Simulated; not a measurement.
# CaSi2N3: from a guess to a relaxed structure, part 3 of 3

The task: take a trial cell of CaSi2N3 to zero force and stress.

DFT PBE, scalar-relativistic, plane waves, PAW.

## 6. Full relaxation

The end of the coarse run is made exact in the group found at a tolerance of 0.06 Å and reduced to its primitive cell.

input.yaml

```yaml
crystal:
  lattice:
    - [2.7651805645, 1.5964777433, 4.2711169264]
    - [-2.7651805645, 1.5964777433, 4.2711169264]
    - [0.0, -3.1929554866, 4.2711169264]
  atoms:
    - { symbol: Ca, position: [0.0, 0.0, 0.0] }
    - { symbol: Si, position: [0.7926235301, 0.7926235301, 0.7926235301] }
    - { symbol: Si, position: [0.2073764699, 0.2073764699, 0.2073764699] }
    - { symbol: "N", position: [0.0, 0.5, 0.0] }
    - { symbol: "N", position: [0.5, 0.0, 0.0] }
    - { symbol: "N", position: [0.0, 0.0, 0.5] }
basis:
  ecutwfc: 420
kpoints:
  mp_grid: { grid: [12, 12, 12] }
hamiltonian:
  xc: pbe
scf:
  occupations: { method: gaussian, width: 0.1 }
output:
  forces: true
  stress: true
  eigenvalues: true
relax:
  adjacent_minimum: "off"
  f_tol: 0.01
  max_steps: 80
  cell: { stress_tol: 0.05 }
```

Command:

```console
$ dft run input.yaml --threads 1 --pin off --max-ram 2560MiB --backend cpu --events-out ev --progress --plain --runs-dir out
```

Standard output:

```text
Warning: RAYON_NUM_THREADS=1 ignored (pool sized by the plan → 1); use --threads N
Engine: dft, aarch64-unknown-linux-gnu
Pseudopotentials: kind: paw
Pseudopotential: Ca, paw, valence charge 10, recommended cutoff 420 eV (normal), Ca.paw
Pseudopotential: Si, paw, valence charge 4, recommended cutoff 420 eV (normal), Si.paw
Pseudopotential: N, paw, valence charge 5, recommended cutoff 420 eV (normal), N.paw
Functional definition: PBE
  parameter kappa = 0.804
  parameter beta = 0.06672455060314922
  exchange = pbe_x(kappa = kappa, mu = beta*pi^2/3)
  correlation = pbe_c(beta = beta)
Crystal: 6 atoms, lattice volume = 113.130 Å³
Basis set: ecut = 420 eV, 2187 PW (Γ), exchange–correlation on 72×72×72 points (8 copies of the dense FFT grid, shifted against one another)
Bands: 23, of which v1, the nominal top of the filled ones, is band 17 counted from 1 (16 counted from 0)
Symmetry: 12 space group operations
Space group: R-3m (ITA 166), of the structure as read, at distance tolerance 4.8e-5 Å
k-points: 189 of 1728
Non-local potential: Ca, projectors of the file, l = 0: 3, l = 1: 2, l = 2: 2
Non-local potential: Si, projectors of the file, l = 0: 2, l = 1: 2, l = 2: 2
Non-local potential: N, projectors of the file, l = 0: 2, l = 1: 2, l = 2: 1
PAW form: soft (Blöchl's): semilocal exchange-correlation on the pseudo side does not see the compensation charge
PAW one-centre angular grid: Ca, 110 points (default); XC on 64 Gauss nodes
PAW one-centre angular grid: Si, 110 points (default); XC on 64 Gauss nodes
PAW one-centre angular grid: N, 110 points (default); XC on 64 Gauss nodes
Initial density: superposition of atomic densities (neutral atoms: chi_scale 0, normalization atom), corrected by the library's trained network
Initial wavefunctions: pseudopotential atomic-orbital guess
Functional: x = pbe(κ = 0.804, μ = 0.2195149727645171), c = pbe(β = 0.06672455060314922)
SCF iter   1: F=—  HF=-4242.450838 eV  |F-HF|=—  |Δ(HF+E_count)|=         —  Δρ=8.07e-3  dr2=6.09e-2  ethr=1.77e-3  ⟨swp⟩=8.7  Hψ=28736  notcnv=0
preconditioner: auto → LDOS  [metal: Δε(μ)=0.018 eV  Ē_g=9.929 eV  σ=0.100 eV  W_gap=0.10  n_scr=14 (ndim 8)  ℏωp=17.5 eV  f_vac=0.084  D(μ)=1.99/eV (n_scr^D=14)  β→1.0]
SCF iter   2: F=—  HF=-4242.439998 eV  |F-HF|=—  |Δ(HF+E_count)|=   1.08e-2  Δρ=2.81e-3  dr2=1.04e-2  ethr=1.85e-4  ⟨swp⟩=2.9  Hψ=9722  notcnv=0  defer=300
SCF iter   3: F=—  HF=-4242.438068 eV  |F-HF|=—  |Δ(HF+E_count)|=   1.93e-3  Δρ=7.50e-4  dr2=6.39e-4  ethr=3.16e-5  ⟨swp⟩=2.0  Hψ=8009  notcnv=0  defer=300
SCF iter   4: F=—  HF=-4242.438107 eV  |F-HF|=—  |Δ(HF+E_count)|=   3.82e-5  Δρ=1.65e-4  dr2=3.58e-5  ethr=1.94e-6  ⟨swp⟩=2.0  Hψ=6854  notcnv=0  defer=300
SCF iter   5: F=—  HF=-4242.438120 eV  |F-HF|=—  |Δ(HF+E_count)|=   1.31e-5  Δρ=3.87e-5  dr2=2.49e-6  ethr=1.08e-7  ⟨swp⟩=2.1  Hψ=5631  notcnv=0  defer=300
SCF iter   6: F=-4242.438121 eV  HF=-4242.438121 eV  |F-HF|=2.00e-8  |Δ(HF+E_count)|=   1.41e-6  Δρ=5.34e-6  dr2=3.08e-8  ethr=3.03e-10  ⟨swp⟩=9.5  Hψ=23541  notcnv=0
SCF 1 converged in 6 iterations: F = -4242.438121 eV  dr2 = 3.08e-8
relax step   1: F+E_penalty+E_count = -4242.43812104 eV  Δ(F+E_penalty+E_count) = +0.000e0 eV  max|allowed force component| = 1.214e-1 eV/Å  Δτ_max = 0.0000 Å  P = +0.162 GPa  Ω = 113.130 Å³  (6 SCF iters, dr2 threshold 1.00e-7 eV, accepted)
Crystal: 6 atoms, lattice volume = 113.919 Å³
Basis set: ecut = 420 eV, 2217 PW (Γ), exchange–correlation on 72×72×72 points (8 copies of the dense FFT grid, shifted against one another)
Initial density: handed on by an earlier stage of this run
Initial wavefunctions: those handed on with the density
iter 1 solved again at ethr=2.17e-6 eV; its pass at ethr=3.10e-3 eV (dr2=7.16e-4 eV) is discarded
SCF iter   1: F=—  HF=-4242.438844 eV  |F-HF|=—  |Δ(HF+E_count)|=         —  Δρ=9.09e-4  dr2=6.20e-4  ethr=2.17e-6  ⟨swp⟩=2.9  Hψ=25229  notcnv=0
preconditioner: auto → LDOS  [metal: Δε(μ)=0.005 eV  Ē_g=10.049 eV  σ=0.100 eV  W_gap=0.03  n_scr=14 (ndim 8)  ℏωp=17.4 eV  f_vac=0.103  D(μ)=1.97/eV (n_scr^D=14)  β→1.0]
SCF iter   2: F=—  HF=-4242.438653 eV  |F-HF|=—  |Δ(HF+E_count)|=   1.91e-4  Δρ=2.07e-4  dr2=4.34e-5  ethr=1.88e-6  ⟨swp⟩=2.0  Hψ=7090  notcnv=0
SCF iter   3: F=—  HF=-4242.438626 eV  |F-HF|=—  |Δ(HF+E_count)|=   2.71e-5  Δρ=5.44e-5  dr2=3.20e-6  ethr=1.32e-7  ⟨swp⟩=2.0  Hψ=7376  notcnv=0
SCF iter   4: F=-4242.438625 eV  HF=-4242.438625 eV  |F-HF|=7.83e-10  |Δ(HF+E_count)|=   4.21e-7  Δρ=1.23e-5  dr2=2.16e-7  ethr=1.82e-9  ⟨swp⟩=7.6  Hψ=21679  notcnv=0
SCF 2 converged in 4 iterations: F = -4242.438625 eV  dr2 = 2.16e-7
relax step   2: F+E_penalty+E_count = -4242.43862527 eV  Δ(F+E_penalty+E_count) = -5.042e-4 eV  max|allowed force component| = 2.452e-3 eV/Å  Δτ_max = 0.0129 Å  P = -0.123 GPa  Ω = 113.919 Å³  energy of the carried Pulay correction = -1.138e-3 eV  (4 SCF iters, dr2 threshold 6.00e-7 eV, accepted)
Crystal: 6 atoms, lattice volume = 113.945 Å³
iter 1 solved again at ethr=1.34e-7 eV; its pass at ethr=3.10e-3 eV (dr2=4.43e-5 eV) is discarded
SCF iter   1: F=—  HF=-4242.438841 eV  |F-HF|=—  |Δ(HF+E_count)|=         —  Δρ=1.94e-4  dr2=4.12e-5  ethr=1.34e-7  ⟨swp⟩=2.6  Hψ=24379  notcnv=0
preconditioner: auto → LDOS  [metal: Δε(μ)=0.003 eV  Ē_g=10.037 eV  σ=0.100 eV  W_gap=0.01  n_scr=14 (ndim 8)  ℏωp=17.4 eV  f_vac=0.102  D(μ)=1.95/eV (n_scr^D=14)  β→1.0]
SCF iter   2: F=—  HF=-4242.438813 eV  |F-HF|=—  |Δ(HF+E_count)|=   2.84e-5  Δρ=3.63e-5  dr2=1.50e-6  ethr=1.25e-7  ⟨swp⟩=2.1  Hψ=6704  notcnv=0
SCF iter   3: F=—  HF=-4242.438814 eV  |F-HF|=—  |Δ(HF+E_count)|=   6.93e-7  Δρ=1.58e-5  dr2=2.85e-7  ethr=6.25e-10  ⟨swp⟩=7.1  Hψ=22665  notcnv=0
SCF iter   4: F=-4242.438814 eV  HF=-4242.438814 eV  |F-HF|=2.95e-9  |Δ(HF+E_count)|=   4.95e-8  Δρ=3.81e-6  dr2=1.85e-8  ethr=6.25e-10  ⟨swp⟩=5.9  Hψ=18307  notcnv=0
SCF 3 converged in 4 iterations: F = -4242.438814 eV  dr2 = 1.85e-8
relax step   3: F+E_penalty+E_count = -4242.43881367 eV  Δ(F+E_penalty+E_count) = -1.884e-4 eV  max|allowed force component| = 2.091e-2 eV/Å  Δτ_max = 0.0006 Å  P = -0.094 GPa  Ω = 113.945 Å³  energy of the carried Pulay correction = -1.175e-3 eV  (4 SCF iters, dr2 threshold 2.06e-7 eV, accepted)
Crystal: 6 atoms, lattice volume = 114.015 Å³
Basis set: ecut = 420 eV, 2229 PW (Γ), exchange–correlation on 72×72×72 points (8 copies of the dense FFT grid, shifted against one another)
iter 1 solved again at ethr=9.34e-8 eV; its pass at ethr=3.10e-3 eV (dr2=3.08e-5 eV) is discarded
SCF iter   1: F=—  HF=-4242.438809 eV  |F-HF|=—  |Δ(HF+E_count)|=         —  Δρ=1.78e-4  dr2=3.61e-5  ethr=9.34e-8  ⟨swp⟩=3.0  Hψ=24393  notcnv=0
preconditioner: auto → LDOS  [metal: Δε(μ)=0.002 eV  Ē_g=10.037 eV  σ=0.100 eV  W_gap=0.01  n_scr=14 (ndim 8)  ℏωp=17.4 eV  f_vac=0.103  D(μ)=1.96/eV (n_scr^D=14)  β→1.0]
SCF iter   2: F=—  HF=-4242.438784 eV  |F-HF|=—  |Δ(HF+E_count)|=   2.49e-5  Δρ=8.72e-5  dr2=8.77e-6  ethr=9.34e-8  ⟨swp⟩=2.0  Hψ=6703  notcnv=0
SCF iter   3: F=—  HF=-4242.438782 eV  |F-HF|=—  |Δ(HF+E_count)|=   1.55e-6  Δρ=1.13e-5  dr2=1.32e-7  ethr=2.66e-8  ⟨swp⟩=2.2  Hψ=6755  notcnv=0
SCF iter   4: F=-4242.438782 eV  HF=-4242.438782 eV  |F-HF|=3.66e-9  |Δ(HF+E_count)|=   3.19e-9  Δρ=1.86e-6  dr2=3.28e-9  ethr=1.64e-10  ⟨swp⟩=5.2  Hψ=18309  notcnv=0
SCF 4 converged in 4 iterations: F = -4242.438782 eV  dr2 = 3.28e-9
relax step   4: F+E_penalty+E_count = -4242.43878213 eV  Δ(F+E_penalty+E_count) = +3.154e-5 eV  max|allowed force component| = 4.498e-3 eV/Å  Δτ_max = 0.0019 Å  P = -0.044 GPa  Ω = 114.015 Å³  energy of the carried Pulay correction = -1.276e-3 eV  (4 SCF iters, dr2 threshold 5.42e-8 eV, accepted)
Crystal: 6 atoms, lattice volume = 113.996 Å³
iter 1 solved again at ethr=2.81e-8 eV; its pass at ethr=3.10e-3 eV (dr2=9.26e-6 eV) is discarded
SCF iter   1: F=—  HF=-4242.438839 eV  |F-HF|=—  |Δ(HF+E_count)|=         —  Δρ=8.69e-5  dr2=1.01e-5  ethr=2.81e-8  ⟨swp⟩=2.0  Hψ=24133  notcnv=0
preconditioner: auto → LDOS  [metal: Δε(μ)=0.001 eV  Ē_g=10.036 eV  σ=0.100 eV  W_gap=0.01  n_scr=14 (ndim 8)  ℏωp=17.4 eV  f_vac=0.103  D(μ)=1.96/eV (n_scr^D=14)  β→1.0]
SCF iter   2: F=—  HF=-4242.438819 eV  |F-HF|=—  |Δ(HF+E_count)|=   2.01e-5  Δρ=3.91e-5  dr2=1.63e-6  ethr=2.81e-8  ⟨swp⟩=2.0  Hψ=6718  notcnv=0
SCF iter   3: F=—  HF=-4242.438819 eV  |F-HF|=—  |Δ(HF+E_count)|=   1.44e-7  Δρ=6.28e-6  dr2=4.45e-8  ethr=4.94e-9  ⟨swp⟩=2.0  Hψ=6419  notcnv=0
SCF iter   4: F=-4242.438819 eV  HF=-4242.438819 eV  |F-HF|=8.19e-11  |Δ(HF+E_count)|=   3.50e-9  Δρ=1.10e-6  dr2=1.36e-9  ethr=3.45e-11  ⟨swp⟩=4.3  Hψ=13993  notcnv=0
SCF 5 converged in 4 iterations: F = -4242.438819 eV  dr2 = 1.36e-9
relax step   5: F+E_penalty+E_count = -4242.43881878 eV  Δ(F+E_penalty+E_count) = -3.665e-5 eV  max|allowed force component| = 6.564e-4 eV/Å  Δτ_max = 0.0002 Å  P = -0.004 GPa  Ω = 113.996 Å³  energy of the carried Pulay correction = -1.249e-3 eV  (4 SCF iters, dr2 threshold 1.14e-8 eV, accepted)
Initial wavefunctions: pseudopotential atomic-orbital guess (no wavefunctions were taken with the density)
iter 1 solved again at ethr=5.95e-7 eV; its pass at ethr=3.10e-3 eV (dr2=1.96e-4 eV) is discarded
SCF iter   1: F=—  HF=-4242.440157 eV  |F-HF|=—  |Δ(HF+E_count)|=         —  Δρ=3.19e-5  dr2=2.07e-7  ethr=5.95e-7  ⟨swp⟩=3.0  Hψ=38877  notcnv=0
eigensolver tolerance schedule: the retry pair's looser diagonalisation over-reported the residual by 947.95 of it (diagonalisation noise at 0.22 of the residual, at the tolerance the schedule requests for it); recorded, not acted on — ethr = c·dr2/N_el stays at c = 1.0e-1
preconditioner: auto → LDOS  [metal: Δε(μ)=0.003 eV  Ē_g=10.035 eV  σ=0.100 eV  W_gap=0.02  n_scr=14 (ndim 8)  ℏωp=17.4 eV  f_vac=0.103  D(μ)=1.96/eV (n_scr^D=14)  β→1.0]
SCF iter   2: F=—  HF=-4242.440144 eV  |F-HF|=—  |Δ(HF+E_count)|=   1.36e-5  Δρ=1.08e-5  dr2=1.15e-7  ethr=6.27e-10  ⟨swp⟩=2.8  Hψ=8534  notcnv=0
SCF iter   3: F=—  HF=-4242.440144 eV  |F-HF|=—  |Δ(HF+E_count)|=   2.66e-8  Δρ=1.61e-6  dr2=1.29e-9  ethr=3.48e-10  ⟨swp⟩=2.0  Hψ=6503  notcnv=0
SCF iter   4: F=—  HF=-4242.440144 eV  |F-HF|=—  |Δ(HF+E_count)|=   4.28e-9  Δρ=2.96e-7  dr2=6.90e-11  ethr=3.91e-12  ⟨swp⟩=2.0  Hψ=7163  notcnv=0
SCF iter   5: F=-4242.440144 eV  HF=-4242.440144 eV  |F-HF|=1.82e-12  |Δ(HF+E_count)|=  4.27e-11  Δρ=6.94e-8  dr2=4.40e-12  ethr=1.00e-12  ⟨swp⟩=6.1  Hψ=18238  notcnv=0
SCF 6 converged in 5 iterations: F = -4242.440144 eV  dr2 = 4.40e-12
relax step   6: F+E_penalty+E_count = -4242.44014373 eV  Δ(F+E_penalty+E_count) = -1.325e-3 eV  max|allowed force component| = 6.098e-4 eV/Å  Δτ_max = 0.0000 Å  P = +0.015 GPa  Ω = 113.996 Å³  stress off target by 1.62e-2 GPa  SCF on the basis re-selected at this cell (its energy is not comparable with the rows above)  (5 SCF iters)
basis re-selected at this cell: Δ(F+E_penalty+E_count) = -1.325e-3 eV, ΔP = +0.019 GPa vs the last step (what re-selecting the basis moved, of the pressure what is left beyond the Pulay correction that the steps carried, after the strain that the cell walked since its last selection, with what the two solves' SCF thresholds leave and, on support functions, any second-order correction that the steps lacked; it is no measure of the basis error at this ecutwfc). This SCF's stress stands 1.62e-2 GPa from its target on what of the cell is left free (relax.cell.stress_tol is 5.00e-2 GPa) and its largest allowed force component is 6.10e-4 eV/Å (relax.f_tol is 1.00e-2 eV/Å): within both
SCF converged after 5 iterations
Free energy (F): -4242.440144 eV
Harris-Foulkes:  -4242.440144 eV  (|F-HF|=1.82e-12)
Internal energy: -4242.430337 eV  (E = F + TS)
E sigma→0 (E₀):  -4242.435240 eV
Entropy (-TS):   -0.009807 eV (-1.634 meV/atom)
Fermi energy:    4.375885 eV
--- Per-component energies (eV) ---
  E_band       = -236.717543
  E_kinetic    = 760.797196
  E_local      = -2153.942790  (includes V_loc(G=0)·N_el)
  E_nonlocal   = 250.506521
  E_hartree    = 764.274413
  E_xc         = -428.891915
  E_vxc        = -495.001815  (∫ρ·V_xc dr)
  E_paw        = -2266.502325  (= ΣΔE_a)
  E_vpaw       = -127.625849  (= ΣTr[D̂ρ^β])
  E_aug_tail   = 0.000289  (compensation charges beyond the density's cutoff)
  E_ewald      = -1168.671725
  E_smearing   = -0.009807  (= −TS)
  E_closure    = -0.000000  (closes the sum)
  Σ components = -4242.440144   (vs F -4242.440144, Δ=0.00e0)
--- Forces (eV/Å), atoms counted from 1 ---
  atom   1  Ca    -0.00000000     0.00000000     0.00000000
  atom   2  Si    -0.00000000     0.00000000     0.00060983
  atom   3  Si     0.00000000    -0.00000000    -0.00060983
  atom   4  N      0.00000000    -0.00000000     0.00000000
  atom   5  N     -0.00000000    -0.00000000    -0.00000000
  atom   6  N     -0.00000000    -0.00000000     0.00000000
  max |Σ_I F_I| component: 9.25e-18 eV/Å
--- Stress (GPa, compression-positive) ---
        0.016168       0.000000      -0.000000
        0.000000       0.016168       0.000000
       -0.000000       0.000000       0.012025
  P = ⅓ Tr σ = 0.0148 GPa (0.148 kbar)
--- Band table (eV; the first three rows and the last of 189) ---
  k-point 0: bands = ["-36.7390", "-17.8578", "-17.7438", "-17.7438", "-12.1682", "-9.8564", "-9.8564", "-5.7420", "-1.4554", "-1.4554", "-0.1109", "1.6119", "1.6119", "2.2816", "2.9106", "2.9106", "4.6492", "6.8778", "7.1196", "7.1196", "7.3468", "8.1558", "8.6571"]
  k-point 1: bands = ["-36.7390", "-17.8591", "-17.7444", "-17.7438", "-12.1427", "-9.9116", "-9.8578", "-5.6573", "-1.5058", "-1.4362", "-0.1074", "1.4693", "1.6208", "2.4449", "2.7982", "2.8919", "4.5700", "6.7838", "6.9769", "7.1828", "7.6580", "8.2466", "8.6739"]
  k-point 2: bands = ["-36.7390", "-17.8625", "-17.7461", "-17.7438", "-12.0683", "-10.0620", "-9.8615", "-5.4212", "-1.6553", "-1.3827", "-0.0934", "1.2144", "1.6501", "2.4693", "2.8136", "2.8334", "4.3654", "6.3845", "7.2018", "7.3636", "7.9681", "8.4363", "8.7132"]
  k-point 188: bands = ["-36.7386", "-17.9192", "-17.7530", "-17.7530", "-11.8931", "-9.7892", "-9.7892", "-5.9645", "-1.5563", "-1.5563", "-1.3184", "1.4169", "1.4169", "2.5235", "2.5235", "3.8554", "4.6745", "5.9212", "8.4093", "8.4093", "8.9863", "9.7063", "9.9866"]
--- Relaxed structure (5 steps of the walk, 5 accepted, 1 SCFs on fresh bases) ---
  F+E_penalty+E_count = -4242.44014373 eV   max|allowed force component| = 6.098e-4 eV/Å   (the final SCF, on the basis selected at the relaxed cell)
  cell:  # Å, volume = 113.9958 Å³
    - [2.770527757836385, 1.5995649467841675, 4.287194178192156]
    - [-2.770527757836385, 1.5995649467841675, 4.287194178192156]
    - [4.370703379855205e-35, -3.1991298935683345, 4.287194178192156]
  atoms:
    - { symbol: Ca, position: [-1.974350903777248e-20, -1.9743509037772475e-20, -1.974350903777248e-20] }
    - { symbol: Si, position: [0.7937495805653638, 0.7937495805653638, 0.7937495805653639] }
    - { symbol: Si, position: [0.20625041943463612, 0.20625041943463612, 0.20625041943463615] }
    - { symbol: N, position: [0.0, 0.5, 0.0] }
    - { symbol: N, position: [0.5, 0.0, 0.0] }
    - { symbol: N, position: [0.0, 0.0, 0.5] }
```

Wall time 2.6 min (1 thread of Arm Neoverse V1, shared host); peak memory 0.62 GiB.

The steps of the relaxation:

```csv
step,E - E(step 1) (eV/cell),largest force component (eV/Å),pressure (GPa),volume (Å³)
1,0.0000,0.1214,0.16,113.13
2,-0.0005,0.0025,-0.12,113.92
3,-0.0007,0.0209,-0.09,113.94
4,-0.0007,0.0045,-0.04,114.01
5,-0.0007,0.0007,0.00,114.00
6,-0.0020,0.0006,0.01,114.00
```

Step 1 is the start. Step 6 repeats the geometry before it on a plane-wave basis chosen anew for that cell, so its energy need not be comparable with the rows above.

Lengths and angles in the start's conventional setting:

|  | before | after | change |
| --- | --- | --- | --- |
| a (Å) | 5.530 | 5.541 | +0.2 % |
| b (Å) | 5.530 | 5.541 | +0.2 % |
| c (Å) | 12.813 | 12.862 | +0.4 % |
| volume (Å³/atom) | 18.86 | 19.00 | +0.8 % |
| shortest distance (Å) | 1.680 | 1.679 | -0.1 % |
| space group (0.01 Å) | R-3m | R-3m | same |

The run keeps the 12 symmetry operations of the start, so it could not have lowered the symmetry.

## 7. Summary of results

What follows sums up all 3 parts. Changes of volume or cell count from the first structure of part 1.

```
                                                              quantity                                                                        value
                                symmetry at the end (tolerance 0.05 Å)                                                   space group R-3m (No. 166)
                                                     conventional cell  a = 5.541 Å, b = 5.541 Å, c = 12.862 Å, α = 90.00°, β = 90.00°, γ = 120.00°
                                                                volume                                                                19.00 Å³/atom
energy over the elements (uncorrected; H, N, O, F and Cl as molecules)                                                                -0.32 eV/atom
                                                       gap on the mesh                                                                 none (metal)
```

In words: The space group R-3m (No. 166) is kept, and the volume per atom grows by 18.9 % from the first guess. It lies below the elements, which doesn't yet make it stable: competing phases were not computed in this session. No finished test with a distortion of lower symmetry is shown, so the end may be a saddle point. A spin-polarised run here lost its starting moments, which speaks against magnetism, though one start doesn't rule it out. Other magnetic orders were not searched.
